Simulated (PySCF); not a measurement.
# TiF4: a look at the electrons, part 3 of 3

For TiF4, the scripts below analyse its density (charges, bond critical points, surface potential), see where an electron leaves and enters and measure its response to a uniform field.

PySCF 2.14.0; Gaussian basis, gas phase.

**5. Response to an electric field (PBE0/def2-tzvp)**

File input.py:

```python
import numpy as np
from pyscf import gto, scf, dft
from pyscf.scf import atom_ks, atom_hf
from scipy.linalg import block_diag

def solve(mol, dm0=None, hcore=None):
    mf = (dft.UKS if mol.spin else dft.RKS)(mol, xc='pbe0')
    mf.grids.level = 3
    mf = mf.density_fit(auxbasis='def2-universal-jkfit')
    mf.conv_tol, mf.max_cycle = 1e-8, 80
    if hcore is not None:
        mf.get_hcore = lambda *args: hcore
    mf.kernel(dm0)
    if not mf.converged:
        mf = mf.newton().run(mf.mo_coeff, mf.mo_occ, max_cycle=30)
    assert mf.converged, 'SCF not converged'
    return mf

mol = gto.M(atom='''
F      0.97741    -0.81381    -1.11596
Ti    -0.00019     0.00001    -0.00008
F      0.97743     0.81380     1.11604
F     -0.97717    -1.11651     0.81350
F     -0.97720     1.11649    -0.81338
''', basis='def2-tzvp', charge=0, spin=0, verbose=4)
field = np.array([0.004, 0.0, 0.0])  # atomic units
mol.set_common_orig(mol.atom_charges() @ mol.atom_coords() / mol.atom_charges().sum())
mf = solve(mol)
out = dict(dm0=mf.make_rdm1(), d0=mf.dip_moment(unit='AU'), e0=mf.e_tot)
for name, sign in (('p', 1), ('m', -1)):
    h = mf.get_hcore() + sign * np.einsum('x,xij->ij', field, mol.intor('int1e_r'))
    mi = solve(mol, mf.make_rdm1(), h)
    out.update({'dm' + name: mi.make_rdm1(), 'd' + name: mi.dip_moment(unit='AU'), 'e' + name: mi.e_tot})
# spherically averaged free atoms, for the promolecule
atm = atom_ks.get_atm_nrks(mol, xc='pbe0')
pro = block_diag(*[(atm[a[0]][2] * atm[a[0]][3]) @ atm[a[0]][2].T for a in mol._atom])
np.savez('result.npz', pro=pro, **out)
```

On the command line:

```
OMP_NUM_THREADS=1 python input.py
```

What it wrote:

```text
[ENV] PYSCF_TMPDIR <dir>
[ENV] PYSCF_MAX_MEMORY 2200
[INPUT] verbose = 4
[INPUT] num. atoms = 5
[INPUT] num. electrons = 58
[INPUT] charge = 0
[INPUT] spin (= nelec alpha-beta = 2S) = 0
[INPUT] symmetry False subgroup None
[INPUT] Mole.unit = angstrom
[INPUT] Symbol           X                Y                Z      unit          X                Y                Z       unit  Magmom
[INPUT]  1 F      0.977410000000  -0.813810000000  -1.115960000000 AA    1.847037211411  -1.537878017432  -2.108858765970 Bohr   0.0
[INPUT]  2 Ti    -0.000190000000   0.000010000000  -0.000080000000 AA   -0.000359047964   0.000018897261  -0.000151178090 Bohr   0.0
[INPUT]  3 F      0.977430000000   0.813800000000   1.116040000000 AA    1.847075005934   1.537859120171   2.109009944060 Bohr   0.0
[INPUT]  4 F     -0.977170000000  -1.116510000000   0.813500000000 AA   -1.846583677141  -2.109898115338   1.537292202334 Bohr   0.0
[INPUT]  5 F     -0.977200000000   1.116490000000  -0.813380000000 AA   -1.846640368925   2.109860320816  -1.537065435199 Bohr   0.0

nuclear repulsion = 340.764187987407
number of shells = 59
number of NR pGTOs = 276
number of NR cGTOs = 169
basis = def2-tzvp
ecp = {}

******** <class 'pyscf.df.df_jk.DFRKS'> ********
method = DFRKS
initial guess = minao
damping factor = 0
level_shift factor = 0
DIIS = <class 'pyscf.scf.diis.CDIIS'>
diis_start_cycle = 1
diis_space = 8
diis_damp = 0
SCF conv_tol = 1e-08
SCF conv_tol_grad = None
SCF max_cycles = 80
direct_scf = False
XC library pyscf.dft.libxc version 7.0.0
    S. Lehtola, C. Steigemann, M. J.T. Oliveira, and M. A.L. Marques.,  SoftwareX 7, 1–5 (2018)
XC functionals = pbe0
    C. Adamo and V. Barone.,  J. Chem. Phys. 110, 6158 (1999)
    M. Ernzerhof and G. E. Scuseria.,  J. Chem. Phys. 110, 5029 (1999)
radial grids:
    Treutler-Ahlrichs [JCP 102, 346 (1995); DOI:10.1063/1.469408] (M4) radial grids

becke partition: Becke, JCP 88, 2547 (1988); DOI:10.1063/1.454033
pruning grids: <function nwchem_prune at 0x778d66e5f600>
grids dens level: 3
symmetrized grids: False
atomic radii adjust function: <function treutler_atomic_radii_adjust at 0x778d66e5fba0>
small_rho_cutoff = 0
Set gradient conv threshold to 0.0001
Initial guess from minao.
tot grids = 77952
******** <class 'pyscf.df.df.DF'> ********
auxbasis = def2-universal-jkfit
init E= -1248.59300148702
  HOMO = -0.566476504722322  LUMO = -0.105148768857582  gap/eV = 12.55337
cycle= 1 E= -1248.38516726157  delta_E= 0.208  |g|= 1.43  |ddm|= 2.34
  HOMO = -0.332656639008184  LUMO = -0.242085293715282  gap/eV = 2.46457
cycle= 2 E= -1242.21101681332  delta_E= 6.17  |g|= 7.28  |ddm|= 2.45
  HOMO = -0.394519028848602  LUMO = -0.0588850141938  gap/eV = 9.13307
cycle= 3 E= -1248.65106526917  delta_E= -6.44  |g|= 0.766  |ddm|= 1.83
  HOMO = -0.468048885343683  LUMO = -0.122103583615267  gap/eV = 9.41365
cycle= 4 E= -1248.72235356388  delta_E= -0.0713  |g|= 0.192  |ddm|= 0.287
  HOMO = -0.461163067201568  LUMO = -0.0905737298182186  gap/eV = 10.08425
cycle= 5 E= -1248.72865919559  delta_E= -0.00631  |g|= 0.0196  |ddm|= 0.0887
  HOMO = -0.462302488173648  LUMO = -0.0901868745002186  gap/eV = 10.12578
cycle= 6 E= -1248.7287170871  delta_E= -5.79e-05  |g|= 0.00251  |ddm|= 0.00727
  HOMO = -0.462392450121638  LUMO = -0.0900486136711249  gap/eV = 10.13199
cycle= 7 E= -1248.72871770814  delta_E= -6.21e-07  |g|= 0.00162  |ddm|= 0.00152
  HOMO = -0.462403727480852  LUMO = -0.0900480595957621  gap/eV = 10.13231
cycle= 8 E= -1248.7287181027  delta_E= -3.95e-07  |g|= 0.0003  |ddm|= 0.00068
  HOMO = -0.462411523597762  LUMO = -0.0900786158215206  gap/eV = 10.13169
cycle= 9 E= -1248.72871811912  delta_E= -1.64e-08  |g|= 1.44e-05  |ddm|= 0.000148
  HOMO = -0.462409234450784  LUMO = -0.0900739914958394  gap/eV = 10.13176
cycle= 10 E= -1248.72871811919  delta_E= -7.53e-11  |g|= 1.29e-06  |ddm|= 1.64e-05
  HOMO = -0.462409420506688  LUMO = -0.0900742460011072  gap/eV = 10.13176
Extra cycle  E= -1248.72871811919  delta_E= -1.14e-12  |g|= 1.7e-06  |ddm|= 1.7e-06
converged SCF energy = -1248.72871811919
Dipole moment(X, Y, Z, A.U.): -0.00128,  0.00009, -0.00068

******** <class 'pyscf.df.df_jk.DFRKS'> ********
method = DFRKS
initial guess = minao
damping factor = 0
level_shift factor = 0
DIIS = <class 'pyscf.scf.diis.CDIIS'>
diis_start_cycle = 1
diis_space = 8
diis_damp = 0
SCF conv_tol = 1e-08
SCF conv_tol_grad = None
SCF max_cycles = 80
direct_scf = False
XC library pyscf.dft.libxc version 7.0.0
    S. Lehtola, C. Steigemann, M. J.T. Oliveira, and M. A.L. Marques.,  SoftwareX 7, 1–5 (2018)
XC functionals = pbe0
    C. Adamo and V. Barone.,  J. Chem. Phys. 110, 6158 (1999)
    M. Ernzerhof and G. E. Scuseria.,  J. Chem. Phys. 110, 5029 (1999)
radial grids:
    Treutler-Ahlrichs [JCP 102, 346 (1995); DOI:10.1063/1.469408] (M4) radial grids

becke partition: Becke, JCP 88, 2547 (1988); DOI:10.1063/1.454033
pruning grids: <function nwchem_prune at 0x778d66e5f600>
grids dens level: 3
symmetrized grids: False
atomic radii adjust function: <function treutler_atomic_radii_adjust at 0x778d66e5fba0>
small_rho_cutoff = 0
Overwritten attributes  get_hcore  of <class 'pyscf.df.df_jk.DFRKS'>
Set gradient conv threshold to 0.0001
tot grids = 77952
******** <class 'pyscf.df.df.DF'> ********
auxbasis = def2-universal-jkfit
init E= -1248.72871299221
  HOMO = -0.457346746539261  LUMO = -0.0900640353935164  gap/eV = 9.99427
cycle= 1 E= -1248.72879053692  delta_E= -7.75e-05  |g|= 0.0284  |ddm|= 0.045
  HOMO = -0.461802294338134  LUMO = -0.0898381425444788  gap/eV = 10.12166
cycle= 2 E= -1248.72843131499  delta_E= 0.000359  |g|= 0.0565  |ddm|= 0.0371
  HOMO = -0.460212333234949  LUMO = -0.0901289776289937  gap/eV = 10.07048
cycle= 3 E= -1248.72893587914  delta_E= -0.000505  |g|= 0.0029  |ddm|= 0.0226
  HOMO = -0.460159679398349  LUMO = -0.089977147654023  gap/eV = 10.07318
cycle= 4 E= -1248.72893696335  delta_E= -1.08e-06  |g|= 0.00124  |ddm|= 0.00159
  HOMO = -0.460098997780334  LUMO = -0.0900999277194808  gap/eV = 10.06819
cycle= 5 E= -1248.72893715338  delta_E= -1.9e-07  |g|= 0.000584  |ddm|= 0.00065
  HOMO = -0.460097805662693  LUMO = -0.090059061081571  gap/eV = 10.06927
cycle= 6 E= -1248.72893720702  delta_E= -5.36e-08  |g|= 3.72e-05  |ddm|= 0.000236
  HOMO = -0.460096022365669  LUMO = -0.0900600510387911  gap/eV = 10.06919
cycle= 7 E= -1248.72893720723  delta_E= -2.05e-10  |g|= 6.73e-06  |ddm|= 2.05e-05
  HOMO = -0.460097731070663  LUMO = -0.0900603182091613  gap/eV = 10.06923
Extra cycle  E= -1248.72893720721  delta_E= 1.55e-11  |g|= 1.3e-05  |ddm|= 8.87e-06
converged SCF energy = -1248.72893720721
Dipole moment(X, Y, Z, A.U.):  0.11081,  0.00009, -0.00068

******** <class 'pyscf.df.df_jk.DFRKS'> ********
method = DFRKS
initial guess = minao
damping factor = 0
level_shift factor = 0
DIIS = <class 'pyscf.scf.diis.CDIIS'>
diis_start_cycle = 1
diis_space = 8
diis_damp = 0
SCF conv_tol = 1e-08
SCF conv_tol_grad = None
SCF max_cycles = 80
direct_scf = False
XC library pyscf.dft.libxc version 7.0.0
    S. Lehtola, C. Steigemann, M. J.T. Oliveira, and M. A.L. Marques.,  SoftwareX 7, 1–5 (2018)
XC functionals = pbe0
    C. Adamo and V. Barone.,  J. Chem. Phys. 110, 6158 (1999)
    M. Ernzerhof and G. E. Scuseria.,  J. Chem. Phys. 110, 5029 (1999)
radial grids:
    Treutler-Ahlrichs [JCP 102, 346 (1995); DOI:10.1063/1.469408] (M4) radial grids

becke partition: Becke, JCP 88, 2547 (1988); DOI:10.1063/1.454033
pruning grids: <function nwchem_prune at 0x778d66e5f600>
grids dens level: 3
symmetrized grids: False
atomic radii adjust function: <function treutler_atomic_radii_adjust at 0x778d66e5fba0>
small_rho_cutoff = 0
Set gradient conv threshold to 0.0001
tot grids = 77952
******** <class 'pyscf.df.df.DF'> ********
auxbasis = def2-universal-jkfit
init E= -1248.72872324618
  HOMO = -0.457425805983755  LUMO = -0.0900619288906766  gap/eV = 9.99648
cycle= 1 E= -1248.72880081742  delta_E= -7.76e-05  |g|= 0.0284  |ddm|= 0.045
  HOMO = -0.461743434419947  LUMO = -0.0898456667156732  gap/eV = 10.11985
cycle= 2 E= -1248.72844173473  delta_E= 0.000359  |g|= 0.0565  |ddm|= 0.0371
  HOMO = -0.460282006576753  LUMO = -0.0901281800244793  gap/eV = 10.07240
cycle= 3 E= -1248.72894613571  delta_E= -0.000504  |g|= 0.00289  |ddm|= 0.0226
  HOMO = -0.460228709560283  LUMO = -0.0899794591338232  gap/eV = 10.07500
cycle= 4 E= -1248.72894722354  delta_E= -1.09e-06  |g|= 0.00121  |ddm|= 0.00158
  HOMO = -0.460168412043742  LUMO = -0.0901007158924968  gap/eV = 10.07005
cycle= 5 E= -1248.72894740398  delta_E= -1.8e-07  |g|= 0.000587  |ddm|= 0.000643
  HOMO = -0.460167674113434  LUMO = -0.0900594298097024  gap/eV = 10.07116
cycle= 6 E= -1248.72894745821  delta_E= -5.42e-08  |g|= 3.75e-05  |ddm|= 0.000238
  HOMO = -0.46016587543231  LUMO = -0.0900604467033856  gap/eV = 10.07108
cycle= 7 E= -1248.72894745842  delta_E= -2.07e-10  |g|= 6.73e-06  |ddm|= 2.06e-05
  HOMO = -0.460167580445375  LUMO = -0.0900607242342017  gap/eV = 10.07112
Extra cycle  E= -1248.7289474584  delta_E= 1.64e-11  |g|= 1.3e-05  |ddm|= 8.87e-06
converged SCF energy = -1248.7289474584
Dipole moment(X, Y, Z, A.U.): -0.11337,  0.00009, -0.00068
Spherically averaged atomic KS for {'F', 'Ti'}

******** <class 'pyscf.scf.atom_ks.AtomSphAverageRKS'> ********
method = AtomSphAverageRKS
initial guess = vsap
damping factor = 0
level_shift factor = 0
diis_start_cycle = 1
diis_space = 12
SCF conv_tol = 1e-09
SCF conv_tol_grad = None
SCF max_cycles = 50
direct_scf = True
direct_scf_tol = 1e-13
XC library pyscf.dft.libxc version 7.0.0
    S. Lehtola, C. Steigemann, M. J.T. Oliveira, and M. A.L. Marques.,  SoftwareX 7, 1–5 (2018)
XC functionals = pbe0
    C. Adamo and V. Barone.,  J. Chem. Phys. 110, 6158 (1999)
    M. Ernzerhof and G. E. Scuseria.,  J. Chem. Phys. 110, 5029 (1999)
radial grids:
    Treutler-Ahlrichs [JCP 102, 346 (1995); DOI:10.1063/1.469408] (M4) radial grids

becke partition: Becke, JCP 88, 2547 (1988); DOI:10.1063/1.454033
pruning grids: <function nwchem_prune at 0x778d66e5f600>
grids dens level: 3
symmetrized grids: False
atomic radii adjust function: <function treutler_atomic_radii_adjust at 0x778d66e5fba0>
User specified grid scheme (100, 434)
small_rho_cutoff = 0
Set gradient conv threshold to 3.16228e-05
tot grids = 25232
init E= 241.197780671131
cycle= 1 E= 241.193659790756  delta_E= -0.00412  |g|=    0  |ddm|= 0.133
cycle= 2 E= 241.193657525352  delta_E= -2.27e-06  |g|=    0  |ddm|= 0.0638
cycle= 3 E= 241.19268431445  delta_E= -0.000973  |g|=    0  |ddm|= 0.0323
cycle= 4 E= 241.19268431065  delta_E= -3.8e-09  |g|=    0  |ddm|= 0.000212
cycle= 5 E= 241.19268430316  delta_E= -7.49e-09  |g|=    0  |ddm|= 8.97e-05
cycle= 6 E= 241.192684303299  delta_E= 1.39e-10  |g|=    0  |ddm|= 1.41e-05
Extra cycle  E= 241.192684303298  delta_E= -1.71e-12  |g|=    0  |ddm|= 2.46e-05
Atomic HF for atom  F  converged. SCF energy = 241.192684303298

******** <class 'pyscf.scf.atom_ks.AtomSphAverageRKS'> ********
method = AtomSphAverageRKS
initial guess = vsap
damping factor = 0
level_shift factor = 0
diis_start_cycle = 1
diis_space = 12
SCF conv_tol = 1e-09
SCF conv_tol_grad = None
SCF max_cycles = 50
direct_scf = True
direct_scf_tol = 1e-13
XC library pyscf.dft.libxc version 7.0.0
    S. Lehtola, C. Steigemann, M. J.T. Oliveira, and M. A.L. Marques.,  SoftwareX 7, 1–5 (2018)
XC functionals = pbe0
    C. Adamo and V. Barone.,  J. Chem. Phys. 110, 6158 (1999)
    M. Ernzerhof and G. E. Scuseria.,  J. Chem. Phys. 110, 5029 (1999)
radial grids:
    Treutler-Ahlrichs [JCP 102, 346 (1995); DOI:10.1063/1.469408] (M4) radial grids

becke partition: Becke, JCP 88, 2547 (1988); DOI:10.1063/1.454033
pruning grids: <function nwchem_prune at 0x778d66e5f600>
grids dens level: 3
symmetrized grids: False
atomic radii adjust function: <function treutler_atomic_radii_adjust at 0x778d66e5fba0>
User specified grid scheme (100, 434)
small_rho_cutoff = 0
Set gradient conv threshold to 3.16228e-05
tot grids = 23144
init E= -508.206108968925
cycle= 1 E= -508.209372560146  delta_E= -0.00326  |g|=    0  |ddm|= 0.982
cycle= 2 E= -508.200857588692  delta_E= 0.00851  |g|=    0  |ddm|= 0.467
cycle= 3 E= -508.221775285914  delta_E= -0.0209  |g|=    0  |ddm|= 0.253
cycle= 4 E= -508.22169841587  delta_E= 7.69e-05  |g|=    0  |ddm|= 0.0583
cycle= 5 E= -508.221971294255  delta_E= -0.000273  |g|=    0  |ddm|= 0.0314
cycle= 6 E= -508.221970623539  delta_E= 6.71e-07  |g|=    0  |ddm|= 0.0055
cycle= 7 E= -508.221972862572  delta_E= -2.24e-06  |g|=    0  |ddm|= 0.00281
cycle= 8 E= -508.221972856448  delta_E= 6.12e-09  |g|=    0  |ddm|= 0.000515
cycle= 9 E= -508.221972876912  delta_E= -2.05e-08  |g|=    0  |ddm|= 0.00027
cycle= 10 E= -508.221972876854  delta_E= 5.85e-11  |g|=    0  |ddm|= 5.17e-05
Extra cycle  E= -508.221972876774  delta_E= 7.95e-11  |g|=    0  |ddm|= 6.18e-05
Atomic HF for atom  Ti  converged. SCF energy = -508.221972876774
```

Wall time 31 s (1 thread of Intel Xeon Platinum 8259CL at 2.50GHz (Skylake/Cascade Lake), shared host); peak memory 0.75 GiB.

**6. Analysis of result.npz**

Change of the density in a field of 0.21 V/Å.

The induced dipole is 0.28 D (along the field); α along this axis, from the fields in both directions, is 28 bohr³ (4.2 Å³).

Electrons gather most on F4 and F5 alike (Hirshfeld charge changes by −0.007 e) and leave F1 and F3 alike most (+0.007 e); 0.029 electrons are displaced in all.

**7. What came out**

This closing draws on all 3 parts.

| quantity | value |
| --- | --- |
| dipole moment (PBE0/def2-tzvp) | 0.00 D |
| HOMO, LUMO (PBE0/def2-tzvp) | -12.58, -2.45 eV |
| polarisability along the field (PBE0/def2-tzvp) | 28.0 bohr³ |

What this shows: At PBE0/def2-tzvp: The highest Hirshfeld charge is on Ti2 (+0.86 e), the lowest on F1, F3, F4 and F5 (−0.22 e). The geometry was not optimised at these levels.
